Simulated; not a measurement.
# F on a Mo(110) slab cut from the Im-3m phase: a line through an energy map, part 3 of 4

Aim: follow the energy of F on a Mo(110) slab cut from the Im-3m phase (3 atoms of substrate and one adsorbate in a 1 × 1 cell) along one coordinate, position of F4 along the first surface vector, from above Mo3, with the other held at height of F4 above the plane of Mo3 = 2.27 Å.

DFT PBE, scalar-relativistic, plane waves, PAW. Earlier steps stand in the parts before.

**7. Point (1.82 Å, 2.27 Å)**

The COD entry's cell or inner coordinates are ideal or old and differ from later refinements, so a difference from it is no clean test against experiment.

File input.yaml:

```yaml
crystal:
  lattice:
    - [2.7370454666, 0.0, 0.0]
    - [-0.9123484889, 2.5805112132, 0.0]
    - [0.0, 0.0, 21.3082440453]
  atoms:
    - { symbol: Mo, position: [0.5, 0.5, 0.187720771] }
    - { symbol: Mo, position: [0.0, 0.0, 0.2888166432] }
    - { symbol: Mo, position: [0.5, 0.5, 0.3899074944] }
    - { symbol: F, position: [1.1666666667, 0.5, 0.4964390319], spin: 1.0 }
basis:
  ecutwfc: 420
kpoints:
  mp_grid: { grid: [10, 10, 1] }
hamiltonian:
  xc: pbe
  pseudopotentials: { kind: paw, paw: { folder: soft_1 } }
scf:
  occupations: { method: gaussian, width: 0.1 }
output:
  forces: true
  eigenvalues: true
  populations: true
magnetization:
  spin_polarized: true
efield:
  axis: 3
  dipole_correction: true
  ramp_width: 0.04
```

Launch:

```bash
> dft run input.yaml --threads 1 --pin off --max-ram 3072MiB --backend cpu --events-out ev --progress --plain --runs-dir out
```

Standard output:

```text
[... 42 lines left out ...]
SCF 1 converged in 13 iterations: F = -15672.970985 eV  dr2 = 1.11e-9
WARN: the starting moments were not kept: the SCF closed with an absolute magnetisation of 1.7e-5 μB, where they sum to 1 μB in size (1 site). That is at most 0.1 of that sum. Measured as dr2_m measures the in/out step, that magnetisation stands 9.5e-11 eV from none, at or under the dr2_threshold of 1.0e-7 eV: it is no larger than a step whose dr2_m would equal this threshold. The system may hold no moment; this SCF shows only that its start led to no more than that. To try another start: raise the starting moments (crystal.atoms[].spin, magnetization.per_species, magnetization.initial_magnetization, or on a non-collinear deck that types none of these the spinor_matrix: blocks that start its atoms; where the total moment is fixed, keep their sum and leave initial_magnetization as it is; typed ones take the place of any that the run laid by itself, positive ones on a crystal's lanthanoids without a Hubbard term where scf.initial_density.shell_occupations: [] is typed) or, if the notice of its spin-set hold's release reads "site moments contracting" or "site moments show no strong build", lengthen the hold (scf.mixing.spin_hold: { on: { confirm: 4 } }). Each may lead to a state that holds a moment. A second SCF, from the converged charge density, with the starting moments and any scf.initial_density.shell_occupations laid on it anew, would have followed, and was not run: the deck does not ask for one (magnetization.retry_lost_moments is false, the default). To let it run, set magnetization.retry_lost_moments: true and run the deck again, where that key's refused combinations let it; where memory then withholds it, that run's warning says so.
SCF converged after 13 iterations
Magnetization: 0.0000 μB (24.5000 up, 24.5000 down)
Absolute magnetization: 0.0000 μB (∫|ρ↑−ρ↓|, with the PAW one-centre terms)
Spin contamination: 0.0000 ħ² per cell (⟨S²⟩ above its minimum at these occupations)
Per-site moments (μB) at R_I (Å): [(1.47504410852405e-6, 1.1020477297954832), (-1.8569842379527546e-6, 1.1020121451455807), (4.70323842584313e-6, 1.0091742959850543), (5.594732840193351e-6, 1.0091742959850543)]
Free energy (F): -15672.970985 eV
Harris-Foulkes:  -15672.970985 eV  (|F-HF|=2.58e-10)
Internal energy: -15672.951400 eV  (E = F + TS)
E sigma→0 (E₀):  -15672.961193 eV
Entropy (-TS):   -0.019584 eV (-4.896 meV/atom)
Fermi energy:    1.939126 eV
Dipole field:    D = -0.263424 V/Å  (p = -0.219094 e·Å, saw-weighted, corrected)
Work function:   Φ+ = 10.2319 eV   Φ− = 4.6187 eV
Levels:          The Fermi level and band energies are counted from a zero that moves with the ramp; work functions are not
--- Per-component energies (eV) ---
  E_band       = -998.543343
  E_kinetic    = 1453.616572
  E_local      = -46397.704726  (includes V_loc(G=0)·N_el)
  E_nonlocal   = 533.130748
  E_hartree    = 22360.261272
  E_xc         = -600.890361
  E_vxc        = -751.339092  (∫ρ·V_xc dr)
  E_paw        = -9839.020150  (= ΣΔE_a)
  E_vpaw       = -550.336900  (= ΣTr[D̂ρ^β])
  E_aug_tail   = 0.000831  (compensation charges beyond the density's cutoff)
  E_efield     = 0.028857  (sawtooth field / dipole correction)
  E_vefield    = -6.434485  (∫n·V_field dr)
  E_ewald      = 16817.625554
  E_smearing   = -0.019584  (= −TS)
  E_closure    = -0.000000  (closes the sum)
  Σ components = -15672.970985   (vs F -15672.970985, Δ=0.00e0)
--- Forces (eV/Å), atoms counted from 1 ---
  atom   1  Mo    -0.02392072    -0.01779060     0.03354829
  atom   2  Mo     0.12841036     0.03674415    -0.27581543
  atom   3  Mo    -0.40356803    -0.06502099     4.00110852
  atom   4  F      0.29907740     0.04606760    -3.75884189
  max |Σ_I F_I| component: 9.94e-7 eV/Å
--- Band table (eV; the first three rows and the last of 104) ---
  k-point 0 ↑: bands = ["-59.4385", "-59.2521", "-59.0331", "-33.9186", "-33.3485", "-33.0854", "-32.8443", "-32.8145", "-32.7624", "-32.7047", "-32.5563", "-32.4435", "-18.2463", "-4.5338", "-3.1828", "-2.9757", "-1.3392", "-0.6625", "-0.3520", "0.4215", "0.6486", "0.9739", "1.0194", "1.5790", "1.8414", "2.6490", "3.1506", "3.2765", "3.3438", "3.5673"]
  k-point 1 ↑: bands = ["-59.4231", "-59.2407", "-59.0240", "-33.8903", "-33.3883", "-33.0925", "-32.9284", "-32.8752", "-32.7610", "-32.7302", "-32.6034", "-32.4820", "-18.2174", "-4.2274", "-2.8878", "-2.6785", "-1.2677", "-0.6228", "-0.3116", "0.3704", "0.3973", "0.7879", "1.2512", "1.5311", "1.7763", "2.0323", "2.9422", "3.0669", "3.3200", "3.5898"]
  k-point 2 ↑: bands = ["-59.3819", "-59.2109", "-59.0003", "-33.8210", "-33.5206", "-33.2208", "-33.0756", "-32.9488", "-32.9034", "-32.7408", "-32.7084", "-32.5102", "-18.1408", "-3.4817", "-2.2712", "-2.1207", "-1.1208", "-0.5903", "-0.1409", "-0.0137", "0.1192", "0.5876", "0.9434", "1.4823", "1.7182", "1.9812", "2.8819", "3.0480", "3.2381", "3.5624"]
  k-point 51 ↓: bands = ["-59.2032", "-59.0383", "-58.8331", "-34.0650", "-33.8160", "-33.5810", "-33.5436", "-33.5211", "-33.2878", "-33.1426", "-33.0035", "-32.7283", "-17.7604", "-3.1951", "-2.9524", "-2.8068", "-2.0940", "-1.0759", "-0.9037", "-0.2492", "0.3446", "0.8309", "1.7262", "2.5941", "2.9343", "3.3741", "4.7774", "4.9108", "5.3485", "5.8410"]
--- Löwdin populations: 4 sites ---
  site symbol       q [e]    m [muB]
     0     Mo     13.9712     0.0000
     1     Mo     13.8686    -0.0000
     2     Mo     13.5785     0.0000
     3      F      7.3222     0.0000
  spilling = 0.005296 (of n_electrons = 49.000000)
```

Wall time 36 s (1 thread of Intel Xeon 6975P-C (Granite Rapids), shared host); peak memory 0.62 GiB.

Read from this run: work function 10.23 eV (top face), 4.62 eV (bottom face); dipole along +c -0.219 e·Å per cell.

**8. Point (2.28 Å, 2.27 Å)**

input.yaml: that of step 7 with these lines changed.

```diff
@@ -9,3 +9,3 @@
     - { symbol: Mo, position: [0.5, 0.5, 0.3899074944] }
-    - { symbol: F, position: [1.1666666667, 0.5, 0.4964390319], spin: 1.0 }
+    - { symbol: F, position: [1.3333333333, 0.5, 0.4964390319], spin: 1.0 }
 basis:
```

Launch:

```bash
> dft run input.yaml --threads 1 --pin off --max-ram 3072MiB --backend cpu --events-out ev --progress --plain --runs-dir out
```

Standard output:

```text
Warning: RAYON_NUM_THREADS=1 ignored (pool sized by the plan → 1); use --threads N
[... 9 set-up lines as earlier in the session ...]
Crystal: 4 atoms, lattice volume = 150.500 Å³
Basis set: ecut = 420 eV, 2989 PW (Γ), exchange–correlation on 40×40×288 points (8 copies of the dense FFT grid, shifted against one another)
Bands: 30, of which v1, the nominal top of the filled ones, is band 25 counted from 1 (24 counted from 0)
[... 1 set-up line as earlier in the session ...]
k-points: 52 of 100 (time reversal used)
[... 6 set-up lines as earlier in the session ...]
Starting moments: Σ|m| = 1 μB on 1 of 4 sites
[... 2 set-up lines as earlier in the session ...]
SCF iter   1: F=—  HF=-15675.239163 eV  |F-HF|=—  |Δ(HF+E_count)|=         —  Δρ=5.67e-2 (↑3.28e-2 ↓5.67e-2)  dr2=1.66e1  dr2_m=1.09e0  M=0.015 μB ∫|m|=0.127 μB  β_m=0.30  ethr=3.10e-3  p=0.000 e·Å  D=4.46e-7 V/Å  ΔV_dip=-0.00 eV  dr2_dipole=4.20e0  V_vac-E_F(+/−)=6.20/6.20 eV  ⟨swp⟩=7.7  Hψ=14803  notcnv=0
Mixer restart at iter 1: flushing history
efield: sawtooth ramp at fractional position 0.8221 (placed from the atoms, in the widest stretch of the axis that holds none; the zero of the levels goes with the place), width 0.0400; the density the first Hamiltonian is built on has a dipole p = 0.000 e·Å; the dipole correction subtracts the counter field D = 4.46e-7 V/Å, which shifts the + side's vacuum level by -0.00 eV against the − side's; the planar-averaged density in the ramp window peaks in size at 9.1e-7 e/Å³
preconditioner: auto → LDOS  [metal: Δε(μ)=0.022 eV  Ē_g=4.551 eV  σ=0.100 eV  W_gap=0.13  n_scr=14 (ndim 8)  ℏωp=14.5 eV  f_vac=0.544  D(μ)=2.50/eV (n_scr^D=10)]
spin=Collinear: LDOS preconditioning applied to the charge; magnetization (m = ρ↑ − ρ↓) channel mixes plain (no charge-response kernel on spin).
SCF iter   2: F=—  HF=-15673.640115 eV  |F-HF|=—  |Δ(HF+E_count)|=    1.60e0  Δρ=3.45e-2 (↑2.14e-2 ↓3.45e-2)  dr2=4.63e0  dr2_m=5.42e-1  M=0.025 μB ∫|m|=0.116 μB  β_m=0.48  ethr=3.10e-3  p=-0.082 e·Å  D=-9.85e-2 V/Å  ΔV_dip=2.10 eV  dr2_dipole=1.26e0  V_vac-E_F(+/−)=7.58/5.49 eV  ⟨swp⟩=3.8  Hψ=7856  notcnv=0  defer=65
density mixer auto → msr1: a metal under ldos (density of states about μ 1.72 of a free-electron gas's, 14 screened modes)
SCF iter   3: F=—  HF=-15673.136771 eV  |F-HF|=—  |Δ(HF+E_count)|=   5.03e-1  Δρ=9.45e-3 (↑9.45e-3 ↓8.08e-3)  dr2=2.51e-1  dr2_m=5.63e-2  M=0.033 μB ∫|m|=0.082 μB  β_m=0.61  ethr=3.10e-3  p=-0.203 e·Å  D=-2.44e-1 V/Å  ΔV_dip=5.20 eV  dr2_dipole=1.37e-2  V_vac-E_F(+/−)=9.93/4.73 eV  ⟨swp⟩=3.7  Hψ=8080  notcnv=0  defer=73
SCF iter   4: F=—  HF=-15673.152665 eV  |F-HF|=—  |Δ(HF+E_count)|=   1.59e-2  Δρ=4.34e-3 (↑3.31e-3 ↓4.34e-3)  dr2=6.70e-2  dr2_m=1.20e-2  M=0.021 μB ∫|m|=0.048 μB  β_m=0.80  ethr=5.11e-4  p=-0.214 e·Å  D=-2.57e-1 V/Å  ΔV_dip=5.48 eV  dr2_dipole=4.75e-3  V_vac-E_F(+/−)=10.19/4.71 eV  ⟨swp⟩=2.1  Hψ=4704  notcnv=0  defer=66
SCF iter   5: F=—  HF=-15673.160503 eV  |F-HF|=—  |Δ(HF+E_count)|=   7.84e-3  Δρ=1.33e-3 (↑1.33e-3 ↓5.88e-4)  dr2=3.18e-3  dr2_m=3.39e-4  M=0.006 μB ∫|m|=0.013 μB  β_m=0.72  ethr=1.37e-4  p=-0.218 e·Å  D=-2.62e-1 V/Å  ΔV_dip=5.59 eV  dr2_dipole=3.21e-6  V_vac-E_F(+/−)=10.25/4.66 eV  ⟨swp⟩=2.3  Hψ=4456  notcnv=0  defer=66
SCF iter   6: F=—  HF=-15673.160756 eV  |F-HF|=—  |Δ(HF+E_count)|=   2.52e-4  Δρ=3.18e-4 (↑2.33e-4 ↓3.18e-4)  dr2=1.38e-4  dr2_m=5.67e-5  M=0.004 μB ∫|m|=0.008 μB  β_m=0.86  ethr=6.49e-6  p=-0.220 e·Å  D=-2.65e-1 V/Å  ΔV_dip=5.64 eV  dr2_dipole=1.76e-7  V_vac-E_F(+/−)=10.28/4.64 eV  ⟨swp⟩=3.4  Hψ=6334  notcnv=0  defer=65
SCF iter   7: F=—  HF=-15673.160855 eV  |F-HF|=—  |Δ(HF+E_count)|=   9.99e-5  Δρ=1.08e-4 (↑1.08e-4 ↓8.24e-5)  dr2=6.24e-5  dr2_m=5.48e-6  M=0.002 μB ∫|m|=0.003 μB  β_m=0.78  ethr=2.82e-7  p=-0.221 e·Å  D=-2.65e-1 V/Å  ΔV_dip=5.66 eV  dr2_dipole=4.39e-6  V_vac-E_F(+/−)=10.28/4.63 eV  ⟨swp⟩=2.8  Hψ=6253  notcnv=0  defer=65
SCF iter   8: F=—  HF=-15673.160849 eV  |F-HF|=—  |Δ(HF+E_count)|=   6.16e-6  Δρ=4.62e-5 (↑4.62e-5 ↓2.17e-5)  dr2=7.44e-6  dr2_m=8.81e-7  M=0.001 μB ∫|m|=0.001 μB  β_m=0.85  ethr=1.27e-7  p=-0.221 e·Å  D=-2.66e-1 V/Å  ΔV_dip=5.66 eV  dr2_dipole=3.18e-7  V_vac-E_F(+/−)=10.28/4.62 eV  ⟨swp⟩=3.1  Hψ=6178  notcnv=0  defer=65
SCF iter   9: F=—  HF=-15673.160850 eV  |F-HF|=—  |Δ(HF+E_count)|=   1.21e-6  Δρ=1.70e-5 (↑1.70e-5 ↓1.51e-5)  dr2=3.50e-6  dr2_m=8.31e-8  M=0.000 μB ∫|m|=0.001 μB  β_m=0.74  ethr=1.52e-8  p=-0.221 e·Å  D=-2.66e-1 V/Å  ΔV_dip=5.66 eV  dr2_dipole=1.91e-10  V_vac-E_F(+/−)=10.28/4.62 eV  ⟨swp⟩=2.7  Hψ=5929  notcnv=0  defer=65
SCF iter  10: F=—  HF=-15673.160851 eV  |F-HF|=—  |Δ(HF+E_count)|=   1.34e-7  Δρ=9.77e-6 (↑9.77e-6 ↓8.05e-6)  dr2=5.11e-7  dr2_m=2.52e-8  M=0.000 μB ∫|m|=0.000 μB  β_m=0.66  ethr=7.15e-9  p=-0.221 e·Å  D=-2.66e-1 V/Å  ΔV_dip=5.66 eV  dr2_dipole=1.16e-8  V_vac-E_F(+/−)=10.28/4.62 eV  ⟨swp⟩=2.7  Hψ=5663  notcnv=0  defer=65
SCF iter  11: F=—  HF=-15673.160851 eV  |F-HF|=—  |Δ(HF+E_count)|=   2.66e-7  Δρ=2.53e-6 (↑2.53e-6 ↓2.38e-6)  dr2=8.17e-9  dr2_m=5.28e-9  M=0.000 μB ∫|m|=0.000 μB  β_m=0.78  ethr=1.04e-9  p=-0.221 e·Å  D=-2.66e-1 V/Å  ΔV_dip=5.66 eV  dr2_dipole=8.28e-11  V_vac-E_F(+/−)=10.28/4.62 eV  ⟨swp⟩=2.8  Hψ=5539  notcnv=0  defer=65
SCF iter  12: F=—  HF=-15673.160851 eV  |F-HF|=—  |Δ(HF+E_count)|=   7.41e-8  Δρ=1.33e-6 (↑1.29e-6 ↓1.33e-6)  dr2=1.21e-9  dr2_m=2.00e-9  M=0.000 μB ∫|m|=0.000 μB  β_m=0.89  ethr=1.67e-11  p=-0.221 e·Å  D=-2.66e-1 V/Å  ΔV_dip=5.66 eV  dr2_dipole=4.27e-11  V_vac-E_F(+/−)=10.28/4.62 eV  ⟨swp⟩=3.2  Hψ=6755  notcnv=0  defer=65
SCF iter  13: F=—  HF=-15673.160851 eV  |F-HF|=—  |Δ(HF+E_count)|=   1.30e-8  Δρ=6.78e-7 (↑6.78e-7 ↓6.78e-7)  dr2=1.86e-9  dr2_m=4.56e-10  M=0.000 μB ∫|m|=0.000 μB  β_m=0.88  ethr=2.47e-12  p=-0.221 e·Å  D=-2.66e-1 V/Å  ΔV_dip=5.66 eV  dr2_dipole=1.04e-10  V_vac-E_F(+/−)=10.28/4.62 eV  ⟨swp⟩=3.1  Hψ=6865  notcnv=0  defer=65
SCF iter  14: F=—  HF=-15673.160851 eV  |F-HF|=—  |Δ(HF+E_count)|=   1.19e-9  Δρ=3.01e-7 (↑3.01e-7 ↓2.38e-7)  dr2=4.24e-10  dr2_m=5.54e-11  M=0.000 μB ∫|m|=0.000 μB  β_m=0.86  ethr=2.47e-12  p=-0.221 e·Å  D=-2.66e-1 V/Å  ΔV_dip=5.66 eV  dr2_dipole=1.36e-11  V_vac-E_F(+/−)=10.28/4.62 eV  ⟨swp⟩=6.8  Hψ=14725  notcnv=0
SCF iter  15: F=-15673.160851 eV  HF=-15673.160851 eV  |F-HF|=1.07e-10  |Δ(HF+E_count)|=  8.29e-10  Δρ=1.57e-7 (↑1.57e-7 ↓1.32e-7)  dr2=1.68e-10  dr2_m=8.54e-12  M=0.000 μB ∫|m|=0.000 μB  ethr=1.00e-12  p=-0.221 e·Å  D=-2.66e-1 V/Å  ΔV_dip=5.66 eV  dr2_dipole=6.99e-11  V_vac-E_F(+/−)=10.28/4.62 eV  ⟨swp⟩=2.1  Hψ=5820  notcnv=0
SCF 1 converged in 15 iterations: F = -15673.160851 eV  dr2 = 1.68e-10
WARN: the starting moments were not kept: the SCF closed with an absolute magnetisation of 1.2e-5 μB, where they sum to 1 μB in size (1 site). That is at most 0.1 of that sum. Measured as dr2_m measures the in/out step, that magnetisation stands 2.9e-11 eV from none, at or under the dr2_threshold of 1.0e-7 eV: it is no larger than a step whose dr2_m would equal this threshold. The system may hold no moment; this SCF shows only that its start led to no more than that. To try another start: raise the starting moments (crystal.atoms[].spin, magnetization.per_species, magnetization.initial_magnetization, or on a non-collinear deck that types none of these the spinor_matrix: blocks that start its atoms; where the total moment is fixed, keep their sum and leave initial_magnetization as it is; typed ones take the place of any that the run laid by itself, positive ones on a crystal's lanthanoids without a Hubbard term where scf.initial_density.shell_occupations: [] is typed) or, if the notice of its spin-set hold's release reads "site moments contracting" or "site moments show no strong build", lengthen the hold (scf.mixing.spin_hold: { on: { confirm: 4 } }). Each may lead to a state that holds a moment. A second SCF, from the converged charge density, with the starting moments and any scf.initial_density.shell_occupations laid on it anew, would have followed, and was not run: the deck does not ask for one (magnetization.retry_lost_moments is false, the default). To let it run, set magnetization.retry_lost_moments: true and run the deck again, where that key's refused combinations let it; where memory then withholds it, that run's warning says so.
SCF converged after 15 iterations
Magnetization: 0.0000 μB (24.5000 up, 24.5000 down)
Absolute magnetization: 0.0000 μB (∫|ρ↑−ρ↓|, with the PAW one-centre terms)
Spin contamination: 0.0000 ħ² per cell (⟨S²⟩ above its minimum at these occupations)
Per-site moments (μB) at R_I (Å): [(5.003437958152883e-7, 1.1020477297954832), (-1.2310891589427526e-6, 1.1020121451455807), (5.010868062955868e-6, 0.9550951759697506), (1.7104931358494577e-6, 0.9550951759697506)]
Free energy (F): -15673.160851 eV
Harris-Foulkes:  -15673.160851 eV  (|F-HF|=1.07e-10)
Internal energy: -15673.142305 eV  (E = F + TS)
E sigma→0 (E₀):  -15673.151578 eV
Entropy (-TS):   -0.018546 eV (-4.636 meV/atom)
Fermi energy:    1.910320 eV
Dipole field:    D = -0.265659 V/Å  (p = -0.220952 e·Å, saw-weighted, corrected)
Work function:   Φ+ = 10.2796 eV   Φ− = 4.6188 eV
Levels:          The Fermi level and band energies are counted from a zero that moves with the ramp; work functions are not
--- Per-component energies (eV) ---
  E_band       = -999.148815
  E_kinetic    = 1454.117876
  E_local      = -46409.208191  (includes V_loc(G=0)·N_el)
  E_nonlocal   = 533.034844
  E_hartree    = 22365.688667
  E_xc         = -601.055883
  E_vxc        = -751.568321  (∫ρ·V_xc dr)
  E_paw        = -9839.058963  (= ΣΔE_a)
  E_vpaw       = -550.414138  (= ΣTr[D̂ρ^β])
  E_aug_tail   = 0.000826  (compensation charges beyond the density's cutoff)
  E_efield     = 0.029349  (sawtooth field / dipole correction)
  E_vefield    = -6.488572  (∫n·V_field dr)
  E_ewald      = 16823.309169
  E_smearing   = -0.018546  (= −TS)
  E_closure    = -0.000000  (closes the sum)
  Σ components = -15673.160851   (vs F -15673.160851, Δ=0.00e0)
--- Forces (eV/Å), atoms counted from 1 ---
  atom   1  Mo    -0.02173686    -0.01948198     0.08805777
  atom   2  Mo     0.13167106     0.03100621    -0.45403482
  atom   3  Mo    -0.56181494    -0.06372510     4.39187328
  atom   4  F      0.45188047     0.05220020    -4.02590738
  max |Σ_I F_I| component: 1.12e-5 eV/Å
--- Band table (eV; the first three rows and the last of 104) ---
  k-point 0 ↑: bands = ["-59.4075", "-59.2403", "-59.0525", "-33.9082", "-33.3400", "-33.0640", "-32.8124", "-32.7928", "-32.7608", "-32.7007", "-32.5708", "-32.4687", "-18.3329", "-4.5376", "-3.1682", "-2.9694", "-1.3271", "-0.8750", "-0.3971", "0.4173", "0.6317", "0.9596", "1.0998", "1.5352", "1.7453", "2.7032", "3.1633", "3.2890", "3.3619", "3.5702"]
  k-point 1 ↑: bands = ["-59.3915", "-59.2290", "-59.0438", "-33.8797", "-33.3787", "-33.0738", "-32.9164", "-32.8382", "-32.7584", "-32.7221", "-32.6172", "-32.5070", "-18.3043", "-4.2313", "-2.8714", "-2.6695", "-1.2559", "-0.8548", "-0.3454", "0.3434", "0.4632", "0.7971", "1.1356", "1.5650", "1.6984", "2.0833", "2.9483", "3.0733", "3.3287", "3.5999"]
  k-point 2 ↑: bands = ["-59.3487", "-59.1995", "-59.0214", "-33.8099", "-33.5093", "-33.2044", "-33.0675", "-32.9400", "-32.8827", "-32.7369", "-32.7057", "-32.5336", "-18.2283", "-3.4855", "-2.2206", "-2.1364", "-1.1463", "-0.8007", "-0.1608", "0.0414", "0.1265", "0.4710", "0.9238", "1.4904", "1.7052", "1.9742", "2.8976", "3.0486", "3.2567", "3.5543"]
  k-point 51 ↓: bands = ["-59.1685", "-59.0273", "-58.8550", "-34.0439", "-33.8034", "-33.5621", "-33.5399", "-33.5308", "-33.2718", "-33.1345", "-33.0160", "-32.7288", "-17.8514", "-3.1962", "-2.9590", "-2.7975", "-2.0909", "-1.1010", "-0.9278", "-0.2429", "0.1554", "0.6818", "1.7936", "2.5172", "2.9666", "3.4875", "4.8129", "5.0629", "5.3045", "5.8531"]
--- Löwdin populations: 4 sites ---
  site symbol       q [e]    m [muB]
     0     Mo     13.9709     0.0000
     1     Mo     13.8761    -0.0000
     2     Mo     13.5869     0.0000
     3      F      7.3099     0.0000
  spilling = 0.005229 (of n_electrons = 49.000000)
```

Run time: 38 s. Hardware: 1 thread of Intel Xeon 6975P-C (Granite Rapids), shared host; peak memory 0.63 GiB.

Read from this run: work function 10.28 eV (top face), 4.62 eV (bottom face); dipole along +c -0.221 e·Å per cell.

(Part 3 of 4 ends here.)
